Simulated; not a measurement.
# BeBr+ (triplet): B3LYP, r2SCAN0 over a scan of the distance Br1–Be2, cc-pVDZ

How well do these functionals follow the top wave-function level for BeBr+ (triplet) over a scan of the distance Br1–Be2?

Method: cc-pVDZ, all electrons in the functionals; program: unnamed code, Gaussian basis.

The runs, in order: B3LYP, r2SCAN0, at 1.854 Å; 2.086 Å; 2.283 Å; 2.471 Å; 2.804 Å; 3.160 Å; 3.625 Å; 4.232 Å; 4.964 Å; 6.151 Å; 7.744 Å.

39 further runs of the same task are left out: 22 for a known fault of the program, 13 that didn't finish, 4 set aside as unsound or not needed.

**1. The geometry**

The geometry derives from a PBE0/def2-TZVP stationary point (not a proven minimum). One bond is set to the value named and the two fragments are kept rigid. No spin-orbit coupling is included. The filled d shell of Br may be among the frozen orbitals whatever the setting's name suggests; the logs give the count.

2 atoms, charge 1, spin multiplicity 3.

Atoms are counted from 1 here; the program's logs count them from 0.

Bond lengths: Br1–Be2 2.283 Å.

As a file:

```xyz
2
charge 1, multiplicity 3
Br    0.0000    0.0000    0.0000
Be    0.0000    0.0000    2.2832
```

No dispersion term is added. B3LYP takes the VWN-RPA correlation.

The geometry shown and the zero of energy belong to the point 2.283 Å. The yardstick, UCCSDT(Q), and other wave-function levels (R restricted, U unrestricted, valence and pair active spaces) come from earlier runs.

**2. B3LYP, 1.854 Å**

Contents of in.yaml:

```yaml
crystal:
  periodic: [false, false, false]
  atoms:
    - {symbol: Br, position_ang: [0.000000, 0.000000, 0.000000]}
    - {symbol: Be, position_ang: [0.000000, 0.000000, 1.854000]}
basis:
  gaussian: {orbitals: cc-pVDZ}
total_charge: 1
magnetization: {spin_polarized: true, initial_magnetization: 2}
hamiltonian: {xc: {name: B3LYP}}
```

The run is started by

```
dft run in.yaml --threads 1 --pin off --events-out ev --progress --plain --max-ram 2393MiB
```

What it wrote:

```text
Functional definition: B3LYP
  name "B3LYP"
  cite "Stephens, Devlin, Chabalowski & Frisch, J. Phys. Chem. 98, 11623 (1994) doi:10.1021/j100096a001"
  cite "Becke, Phys. Rev. A 38, 3098 (1988) doi:10.1103/PhysRevA.38.3098"
  cite "Lee, Yang & Parr, Phys. Rev. B 37, 785 (1988) doi:10.1103/PhysRevB.37.785"
  cite "Vosko, Wilk & Nusair, Can. J. Phys. 58, 1200 (1980) doi:10.1139/p80-159"
  parameter a0 = 0.2
  parameter ax = 0.72
  parameter ac = 0.81
  exchange = (1 - a0 - ax)*slater_x + ax*b88_x + a0*exact_x
  correlation = (1 - ac)*vwn_rpa_c + ac*lyp_c
445 factors; integrals over basis functions are off by at most 9.1e-4 eV
mean field evaluation 1: about -70434.8639 eV, gradient 1.2e1 eV
mean field evaluation 2: about -70435.3920 eV, gradient 8.6e0 eV
mean field evaluation 4: about -70435.7405 eV, gradient 7.3e-1 eV
mean field evaluation 8: about -70435.7948 eV, gradient 5.0e-2 eV
mean field evaluation 16: about -70435.7948 eV, gradient 1.2e-5 eV
mean field -70435.79481887 eV, -2588.4677164968 hartree, gradient 4.0e-6 eV, S^2 2.001558; 0 other end points of the search recorded, 0 dependent functions left out
reference -70435.79499939 eV, -2588.4677231308 hartree; 20, 18 occupied and 21, 23 virtual orbitals, 445 factors
Total energy: -70435.79499939 eV, -2588.4677231308 hartree
```

Run time: 2.9 s. Hardware: 1 thread of AMD EPYC, shared host.

From the report: ⟨S²⟩ of the determinant 2.002 (pure triplet: 2.00).

**3. B3LYP, 2.086 Å**

Changes to in.yaml since step 2:

```diff
@@ -4,3 +4,3 @@
     - {symbol: Br, position_ang: [0.000000, 0.000000, 0.000000]}
-    - {symbol: Be, position_ang: [0.000000, 0.000000, 1.854000]}
+    - {symbol: Be, position_ang: [0.000000, 0.000000, 2.086000]}
 basis:
```

Same command.

What it wrote:

```text
Functional definition: B3LYP
  name "B3LYP"
  cite "Stephens, Devlin, Chabalowski & Frisch, J. Phys. Chem. 98, 11623 (1994) doi:10.1021/j100096a001"
  cite "Becke, Phys. Rev. A 38, 3098 (1988) doi:10.1103/PhysRevA.38.3098"
  cite "Lee, Yang & Parr, Phys. Rev. B 37, 785 (1988) doi:10.1103/PhysRevB.37.785"
  cite "Vosko, Wilk & Nusair, Can. J. Phys. 58, 1200 (1980) doi:10.1139/p80-159"
  parameter a0 = 0.2
  parameter ax = 0.72
  parameter ac = 0.81
  exchange = (1 - a0 - ax)*slater_x + ax*b88_x + a0*exact_x
  correlation = (1 - ac)*vwn_rpa_c + ac*lyp_c
445 factors; integrals over basis functions are off by at most 7.4e-4 eV
mean field evaluation 1: about -70435.2073 eV, gradient 1.3e1 eV
mean field evaluation 2: about -70435.7232 eV, gradient 1.1e1 eV
mean field evaluation 4: about -70436.4543 eV, gradient 3.7e-1 eV
mean field evaluation 8: about -70436.4977 eV, gradient 1.3e-2 eV
mean field evaluation 16: about -70436.4977 eV, gradient 2.3e-5 eV
mean field -70436.49770733 eV, -2588.4935471716 hartree, gradient 2.3e-5 eV, S^2 2.001838; 0 other end points of the search recorded, 0 dependent functions left out
reference -70436.49789181 eV, -2588.4935539510 hartree; 20, 18 occupied and 21, 23 virtual orbitals, 445 factors
Total energy: -70436.49789181 eV, -2588.4935539510 hartree
```

Run time: 2.8 s. Hardware: 1 thread of AMD EPYC, shared host.

From the report: ⟨S²⟩ of the determinant 2.002 (pure triplet: 2.00).

**4. B3LYP, 2.283 Å**

Changes to in.yaml since step 3:

```diff
@@ -4,3 +4,3 @@
     - {symbol: Br, position_ang: [0.000000, 0.000000, 0.000000]}
-    - {symbol: Be, position_ang: [0.000000, 0.000000, 2.086000]}
+    - {symbol: Be, position_ang: [0.000000, 0.000000, 2.283200]}
 basis:
```

Launched as before.

What it wrote:

```text
Functional definition: B3LYP
  name "B3LYP"
  cite "Stephens, Devlin, Chabalowski & Frisch, J. Phys. Chem. 98, 11623 (1994) doi:10.1021/j100096a001"
  cite "Becke, Phys. Rev. A 38, 3098 (1988) doi:10.1103/PhysRevA.38.3098"
  cite "Lee, Yang & Parr, Phys. Rev. B 37, 785 (1988) doi:10.1103/PhysRevB.37.785"
  cite "Vosko, Wilk & Nusair, Can. J. Phys. 58, 1200 (1980) doi:10.1139/p80-159"
  parameter a0 = 0.2
  parameter ax = 0.72
  parameter ac = 0.81
  exchange = (1 - a0 - ax)*slater_x + ax*b88_x + a0*exact_x
  correlation = (1 - ac)*vwn_rpa_c + ac*lyp_c
445 factors; integrals over basis functions are off by at most 8.4e-4 eV
mean field evaluation 1: about -70435.0064 eV, gradient 1.4e1 eV
mean field evaluation 2: about -70435.3531 eV, gradient 1.4e1 eV
mean field evaluation 4: about -70436.5780 eV, gradient 4.6e-1 eV
mean field evaluation 8: about -70436.6164 eV, gradient 1.6e-2 eV
mean field evaluation 16: about -70436.6164 eV, gradient 1.5e-5 eV
mean field -70436.61639192 eV, -2588.4979087495 hartree, gradient 1.5e-5 eV, S^2 2.002213; 0 other end points of the search recorded, 0 dependent functions left out
reference -70436.61657998 eV, -2588.4979156609 hartree; 20, 18 occupied and 21, 23 virtual orbitals, 445 factors
Total energy: -70436.61657998 eV, -2588.4979156609 hartree
```

It took 2.9 s on 1 thread of AMD EPYC, shared host.

From the report: ⟨S²⟩ of the determinant 2.002 (pure triplet: 2.00).

**5. B3LYP, 2.471 Å**

Changes to in.yaml since step 4:

```diff
@@ -4,3 +4,3 @@
     - {symbol: Br, position_ang: [0.000000, 0.000000, 0.000000]}
-    - {symbol: Be, position_ang: [0.000000, 0.000000, 2.283200]}
+    - {symbol: Be, position_ang: [0.000000, 0.000000, 2.471000]}
 basis:
```

Same command.

What it wrote:

```text
Functional definition: B3LYP
  name "B3LYP"
  cite "Stephens, Devlin, Chabalowski & Frisch, J. Phys. Chem. 98, 11623 (1994) doi:10.1021/j100096a001"
  cite "Becke, Phys. Rev. A 38, 3098 (1988) doi:10.1103/PhysRevA.38.3098"
  cite "Lee, Yang & Parr, Phys. Rev. B 37, 785 (1988) doi:10.1103/PhysRevB.37.785"
  cite "Vosko, Wilk & Nusair, Can. J. Phys. 58, 1200 (1980) doi:10.1139/p80-159"
  parameter a0 = 0.2
  parameter ax = 0.72
  parameter ac = 0.81
  exchange = (1 - a0 - ax)*slater_x + ax*b88_x + a0*exact_x
  correlation = (1 - ac)*vwn_rpa_c + ac*lyp_c
445 factors; integrals over basis functions are off by at most 1.1e-3 eV
mean field evaluation 1: about -70434.7160 eV, gradient 1.5e1 eV
mean field evaluation 2: about -70434.6900 eV, gradient 1.7e1 eV
mean field evaluation 4: about -70436.5271 eV, gradient 5.5e-1 eV
mean field evaluation 8: about -70436.5586 eV, gradient 2.0e-2 eV
mean field evaluation 16: about -70436.4357 eV, gradient 1.5e0 eV
mean field -70436.55857097 eV, -2588.4957838688 hartree, gradient 6.9e-5 eV, S^2 2.002632; 1 other end points of the search recorded, 0 dependent functions left out
reference -70436.55876307 eV, -2588.4957909287 hartree; 20, 18 occupied and 21, 23 virtual orbitals, 445 factors
Total energy: -70436.55876307 eV, -2588.4957909287 hartree
```

Run time: 3.6 s. Hardware: 1 thread of AMD EPYC, shared host.

From the report: ⟨S²⟩ of the determinant 2.003 (pure triplet: 2.00).

From 2.283 Å: +1.3 kcal/mol.

**6. B3LYP, 2.804 Å**

Changes to in.yaml since step 5:

```diff
@@ -4,3 +4,3 @@
     - {symbol: Br, position_ang: [0.000000, 0.000000, 0.000000]}
-    - {symbol: Be, position_ang: [0.000000, 0.000000, 2.471000]}
+    - {symbol: Be, position_ang: [0.000000, 0.000000, 2.804000]}
 basis:
```

Launched as before.

What it wrote:

```text
Functional definition: B3LYP
  name "B3LYP"
  cite "Stephens, Devlin, Chabalowski & Frisch, J. Phys. Chem. 98, 11623 (1994) doi:10.1021/j100096a001"
  cite "Becke, Phys. Rev. A 38, 3098 (1988) doi:10.1103/PhysRevA.38.3098"
  cite "Lee, Yang & Parr, Phys. Rev. B 37, 785 (1988) doi:10.1103/PhysRevB.37.785"
  cite "Vosko, Wilk & Nusair, Can. J. Phys. 58, 1200 (1980) doi:10.1139/p80-159"
  parameter a0 = 0.2
  parameter ax = 0.72
  parameter ac = 0.81
  exchange = (1 - a0 - ax)*slater_x + ax*b88_x + a0*exact_x
  correlation = (1 - ac)*vwn_rpa_c + ac*lyp_c
445 factors; integrals over basis functions are off by at most 8.4e-4 eV
mean field evaluation 1: about -70434.2381 eV, gradient 1.5e1 eV
mean field evaluation 2: about -70432.8167 eV, gradient 2.1e1 eV
mean field evaluation 4: about -70436.2928 eV, gradient 7.2e-1 eV
mean field evaluation 8: about -70436.3169 eV, gradient 3.1e-2 eV
mean field evaluation 16: about -70436.3169 eV, gradient 1.1e-5 eV
mean field -70436.31691906 eV, -2588.4869033251 hartree, gradient 1.1e-5 eV, S^2 2.003328; 1 other end points of the search recorded, 0 dependent functions left out
reference -70436.31711755 eV, -2588.4869106195 hartree; 20, 18 occupied and 21, 23 virtual orbitals, 445 factors
Total energy: -70436.31711755 eV, -2588.4869106195 hartree
```

It took 3.5 s on 1 thread of AMD EPYC, shared host.

From the report: ⟨S²⟩ of the determinant 2.003 (pure triplet: 2.00).

From 2.283 Å: +6.9 kcal/mol.

**7. B3LYP, 3.160 Å**

Changes to in.yaml since step 6:

```diff
@@ -4,3 +4,3 @@
     - {symbol: Br, position_ang: [0.000000, 0.000000, 0.000000]}
-    - {symbol: Be, position_ang: [0.000000, 0.000000, 2.804000]}
+    - {symbol: Be, position_ang: [0.000000, 0.000000, 3.160000]}
 basis:
```

The command is unchanged.

What it wrote:

```text
Functional definition: B3LYP
  name "B3LYP"
  cite "Stephens, Devlin, Chabalowski & Frisch, J. Phys. Chem. 98, 11623 (1994) doi:10.1021/j100096a001"
  cite "Becke, Phys. Rev. A 38, 3098 (1988) doi:10.1103/PhysRevA.38.3098"
  cite "Lee, Yang & Parr, Phys. Rev. B 37, 785 (1988) doi:10.1103/PhysRevB.37.785"
  cite "Vosko, Wilk & Nusair, Can. J. Phys. 58, 1200 (1980) doi:10.1139/p80-159"
  parameter a0 = 0.2
  parameter ax = 0.72
  parameter ac = 0.81
  exchange = (1 - a0 - ax)*slater_x + ax*b88_x + a0*exact_x
  correlation = (1 - ac)*vwn_rpa_c + ac*lyp_c
445 factors; integrals over basis functions are off by at most 6.5e-4 eV
mean field evaluation 1: about -70433.9003 eV, gradient 1.6e1 eV
mean field evaluation 2: about -70422.5690 eV, gradient 3.4e1 eV
mean field evaluation 4: about -70436.0096 eV, gradient 9.6e-1 eV
mean field evaluation 8: about -70436.0404 eV, gradient 2.4e-2 eV
mean field evaluation 16: about -70436.0404 eV, gradient 1.1e-5 eV
mean field -70436.04039931 eV, -2588.4767414116 hartree, gradient 1.1e-5 eV, S^2 2.003815; 1 other end points of the search recorded, 0 dependent functions left out
reference -70436.04060130 eV, -2588.4767488347 hartree; 20, 18 occupied and 21, 23 virtual orbitals, 445 factors
Total energy: -70436.04060130 eV, -2588.4767488347 hartree
```

Run time: 3.7 s. Hardware: 1 thread of AMD EPYC, shared host.

From the report: ⟨S²⟩ of the determinant 2.004 (pure triplet: 2.00).

From 2.283 Å: +13.3 kcal/mol.

**8. B3LYP, 3.625 Å**

Changes to in.yaml since step 7:

```diff
@@ -4,3 +4,3 @@
     - {symbol: Br, position_ang: [0.000000, 0.000000, 0.000000]}
-    - {symbol: Be, position_ang: [0.000000, 0.000000, 3.160000]}
+    - {symbol: Be, position_ang: [0.000000, 0.000000, 3.625000]}
 basis:
```

Launched as before.

What it wrote:

```text
Functional definition: B3LYP
  name "B3LYP"
  cite "Stephens, Devlin, Chabalowski & Frisch, J. Phys. Chem. 98, 11623 (1994) doi:10.1021/j100096a001"
  cite "Becke, Phys. Rev. A 38, 3098 (1988) doi:10.1103/PhysRevA.38.3098"
  cite "Lee, Yang & Parr, Phys. Rev. B 37, 785 (1988) doi:10.1103/PhysRevB.37.785"
  cite "Vosko, Wilk & Nusair, Can. J. Phys. 58, 1200 (1980) doi:10.1139/p80-159"
  parameter a0 = 0.2
  parameter ax = 0.72
  parameter ac = 0.81
  exchange = (1 - a0 - ax)*slater_x + ax*b88_x + a0*exact_x
  correlation = (1 - ac)*vwn_rpa_c + ac*lyp_c
445 factors; integrals over basis functions are off by at most 4.3e-4 eV
mean field evaluation 1: about -70433.7034 eV, gradient 1.6e1 eV
mean field evaluation 2: about -70421.7462 eV, gradient 3.5e1 eV
mean field evaluation 4: about -70435.7348 eV, gradient 1.2e0 eV
mean field evaluation 8: about -70435.7627 eV, gradient 2.6e-2 eV
mean field evaluation 16: about -70435.7628 eV, gradient 3.8e-5 eV
mean field -70435.76276781 eV, -2588.4665386421 hartree, gradient 6.1e-6 eV, S^2 2.003998; 3 other end points of the search recorded, 0 dependent functions left out
reference -70435.76297354 eV, -2588.4665462027 hartree; 20, 18 occupied and 21, 23 virtual orbitals, 445 factors
Total energy: -70435.76297354 eV, -2588.4665462027 hartree
```

It took 3.3 s on 1 thread of AMD EPYC, shared host.

From the report: ⟨S²⟩ of the determinant 2.004 (pure triplet: 2.00).

From 2.283 Å: +19.7 kcal/mol.

**9. B3LYP, 4.232 Å**

Changes to in.yaml since step 8:

```diff
@@ -4,3 +4,3 @@
     - {symbol: Br, position_ang: [0.000000, 0.000000, 0.000000]}
-    - {symbol: Be, position_ang: [0.000000, 0.000000, 3.625000]}
+    - {symbol: Be, position_ang: [0.000000, 0.000000, 4.232000]}
 basis:
```

Launched as before.

What it wrote:

```text
Functional definition: B3LYP
  name "B3LYP"
  cite "Stephens, Devlin, Chabalowski & Frisch, J. Phys. Chem. 98, 11623 (1994) doi:10.1021/j100096a001"
  cite "Becke, Phys. Rev. A 38, 3098 (1988) doi:10.1103/PhysRevA.38.3098"
  cite "Lee, Yang & Parr, Phys. Rev. B 37, 785 (1988) doi:10.1103/PhysRevB.37.785"
  cite "Vosko, Wilk & Nusair, Can. J. Phys. 58, 1200 (1980) doi:10.1139/p80-159"
  parameter a0 = 0.2
  parameter ax = 0.72
  parameter ac = 0.81
  exchange = (1 - a0 - ax)*slater_x + ax*b88_x + a0*exact_x
  correlation = (1 - ac)*vwn_rpa_c + ac*lyp_c
445 factors; integrals over basis functions are off by at most 2.3e-4 eV
mean field evaluation 1: about -70433.6386 eV, gradient 1.6e1 eV
mean field evaluation 2: about -70411.1616 eV, gradient 4.9e1 eV
mean field evaluation 4: about -70435.4353 eV, gradient 3.2e0 eV
mean field evaluation 8: about -70435.5538 eV, gradient 2.5e-1 eV
mean field evaluation 16: about -70435.5549 eV, gradient 1.1e-4 eV
mean field evaluation 32: about -70435.5292 eV, gradient 5.9e-1 eV
mean field -70435.55486122 eV, -2588.4588982160 hartree, gradient 4.4e-6 eV, S^2 2.003605; 2 other end points of the search recorded, 0 dependent functions left out
reference -70435.55507585 eV, -2588.4589061033 hartree; 20, 18 occupied and 21, 23 virtual orbitals, 445 factors
Total energy: -70435.55507585 eV, -2588.4589061033 hartree
```

Run time: 4.3 s. Hardware: 1 thread of AMD EPYC, shared host.

From the report: ⟨S²⟩ of the determinant 2.004 (pure triplet: 2.00).

From 2.283 Å: +24.5 kcal/mol.

**10. B3LYP, 4.964 Å**

Changes to in.yaml since step 9:

```diff
@@ -4,3 +4,3 @@
     - {symbol: Br, position_ang: [0.000000, 0.000000, 0.000000]}
-    - {symbol: Be, position_ang: [0.000000, 0.000000, 4.232000]}
+    - {symbol: Be, position_ang: [0.000000, 0.000000, 4.964000]}
 basis:
```

The command is unchanged.

What it wrote:

```text
Functional definition: B3LYP
  name "B3LYP"
  cite "Stephens, Devlin, Chabalowski & Frisch, J. Phys. Chem. 98, 11623 (1994) doi:10.1021/j100096a001"
  cite "Becke, Phys. Rev. A 38, 3098 (1988) doi:10.1103/PhysRevA.38.3098"
  cite "Lee, Yang & Parr, Phys. Rev. B 37, 785 (1988) doi:10.1103/PhysRevB.37.785"
  cite "Vosko, Wilk & Nusair, Can. J. Phys. 58, 1200 (1980) doi:10.1139/p80-159"
  parameter a0 = 0.2
  parameter ax = 0.72
  parameter ac = 0.81
  exchange = (1 - a0 - ax)*slater_x + ax*b88_x + a0*exact_x
  correlation = (1 - ac)*vwn_rpa_c + ac*lyp_c
445 factors; integrals over basis functions are off by at most 3.5e-4 eV
mean field evaluation 1: about -70433.6289 eV, gradient 1.6e1 eV
mean field evaluation 2: about -70372.1457 eV, gradient 5.1e1 eV
mean field evaluation 4: about -70431.1492 eV, gradient 1.2e1 eV
mean field evaluation 8: about -70435.4313 eV, gradient 1.3e0 eV
mean field evaluation 16: about -70435.4560 eV, gradient 1.0e-3 eV
mean field evaluation 32: about -70435.3974 eV, gradient 1.6e0 eV
mean field -70435.45601644 eV, -2588.4552657375 hartree, gradient 1.6e-6 eV, S^2 2.002775; 2 other end points of the search recorded, 0 dependent functions left out
reference -70435.45624180 eV, -2588.4552740192 hartree; 20, 18 occupied and 21, 23 virtual orbitals, 445 factors
Total energy: -70435.45624180 eV, -2588.4552740192 hartree
```

Wall time 3.9 s (1 thread of AMD EPYC, shared host).

From the report: ⟨S²⟩ of the determinant 2.003 (pure triplet: 2.00).

From 2.283 Å: +26.8 kcal/mol.

**11. B3LYP, 6.151 Å**

Changes to in.yaml since step 10:

```diff
@@ -4,3 +4,3 @@
     - {symbol: Br, position_ang: [0.000000, 0.000000, 0.000000]}
-    - {symbol: Be, position_ang: [0.000000, 0.000000, 4.964000]}
+    - {symbol: Be, position_ang: [0.000000, 0.000000, 6.151000]}
 basis:
```

Same command.

What it wrote:

```text
Functional definition: B3LYP
  name "B3LYP"
  cite "Stephens, Devlin, Chabalowski & Frisch, J. Phys. Chem. 98, 11623 (1994) doi:10.1021/j100096a001"
  cite "Becke, Phys. Rev. A 38, 3098 (1988) doi:10.1103/PhysRevA.38.3098"
  cite "Lee, Yang & Parr, Phys. Rev. B 37, 785 (1988) doi:10.1103/PhysRevB.37.785"
  cite "Vosko, Wilk & Nusair, Can. J. Phys. 58, 1200 (1980) doi:10.1139/p80-159"
  parameter a0 = 0.2
  parameter ax = 0.72
  parameter ac = 0.81
  exchange = (1 - a0 - ax)*slater_x + ax*b88_x + a0*exact_x
  correlation = (1 - ac)*vwn_rpa_c + ac*lyp_c
445 factors; integrals over basis functions are off by at most 1.7e-4 eV
mean field evaluation 1: about -70433.6263 eV, gradient 1.6e1 eV
mean field evaluation 2: about -70364.7223 eV, gradient 4.3e1 eV
mean field evaluation 4: about -70435.2576 eV, gradient 1.4e0 eV
mean field evaluation 8: about -70435.2575 eV, gradient 1.4e0 eV
mean field evaluation 16: about -70435.4439 eV, gradient 9.5e-5 eV
mean field evaluation 32: about -70435.4393 eV, gradient 3.2e-1 eV
mean field evaluation 64: about -70435.2136 eV, gradient 5.8e-5 eV
mean field evaluation 96: about -70435.4400 eV, gradient 3.2e-2 eV
mean field evaluation 128: about -70435.4118 eV, gradient 5.7e-1 eV
mean field -70435.44398312 eV, -2588.4548235209 hartree, gradient 7.9e-6 eV, S^2 2.002165; 10 other end points of the search recorded, 0 dependent functions left out
reference -70435.44423856 eV, -2588.4548329082 hartree; 20, 18 occupied and 21, 23 virtual orbitals, 445 factors
Total energy: -70435.44423856 eV, -2588.4548329082 hartree
```

Run time: 31 s. Hardware: 1 thread of AMD EPYC, shared host.

From the report: ⟨S²⟩ of the determinant 2.002 (pure triplet: 2.00).

From 2.283 Å: +27.0 kcal/mol.

**12. B3LYP, 7.744 Å**

Changes to in.yaml since step 11:

```diff
@@ -4,3 +4,3 @@
     - {symbol: Br, position_ang: [0.000000, 0.000000, 0.000000]}
-    - {symbol: Be, position_ang: [0.000000, 0.000000, 6.151000]}
+    - {symbol: Be, position_ang: [0.000000, 0.000000, 7.744000]}
 basis:
```

Same command.

What it wrote:

```text
Functional definition: B3LYP
  name "B3LYP"
  cite "Stephens, Devlin, Chabalowski & Frisch, J. Phys. Chem. 98, 11623 (1994) doi:10.1021/j100096a001"
  cite "Becke, Phys. Rev. A 38, 3098 (1988) doi:10.1103/PhysRevA.38.3098"
  cite "Lee, Yang & Parr, Phys. Rev. B 37, 785 (1988) doi:10.1103/PhysRevB.37.785"
  cite "Vosko, Wilk & Nusair, Can. J. Phys. 58, 1200 (1980) doi:10.1139/p80-159"
  parameter a0 = 0.2
  parameter ax = 0.72
  parameter ac = 0.81
  exchange = (1 - a0 - ax)*slater_x + ax*b88_x + a0*exact_x
  correlation = (1 - ac)*vwn_rpa_c + ac*lyp_c
445 factors; integrals over basis functions are off by at most 1.7e-4 eV
mean field evaluation 1: about -70433.6239 eV, gradient 1.6e1 eV
mean field evaluation 2: about -70227.9308 eV, gradient 6.0e1 eV
mean field evaluation 4: about -70431.2691 eV, gradient 1.2e1 eV
mean field evaluation 8: about -70431.4106 eV, gradient 1.1e1 eV
mean field evaluation 16: about -70435.4881 eV, gradient 5.2e-5 eV
mean field evaluation 32: about -70435.4896 eV, gradient 4.4e-2 eV
mean field evaluation 64: about -70435.0912 eV, gradient 4.1e0 eV
mean field evaluation 96: about -70435.4686 eV, gradient 4.8e-1 eV
mean field evaluation 128: about -70435.1170 eV, gradient 4.1e0 eV
mean field -70435.49076541 eV, -2588.4565427384 hartree, gradient 1.1e-6 eV, S^2 2.002067; 10 other end points of the search recorded, 0 dependent functions left out
reference -70435.49104203 eV, -2588.4565529042 hartree; 20, 18 occupied and 21, 23 virtual orbitals, 445 factors
Total energy: -70435.49104203 eV, -2588.4565529042 hartree
```

Wall time 20 s (1 thread of AMD EPYC, shared host).

From the report: ⟨S²⟩ of the determinant 2.002 (pure triplet: 2.00).

From 2.283 Å: +26.0 kcal/mol.

[end of part 1 of 2]
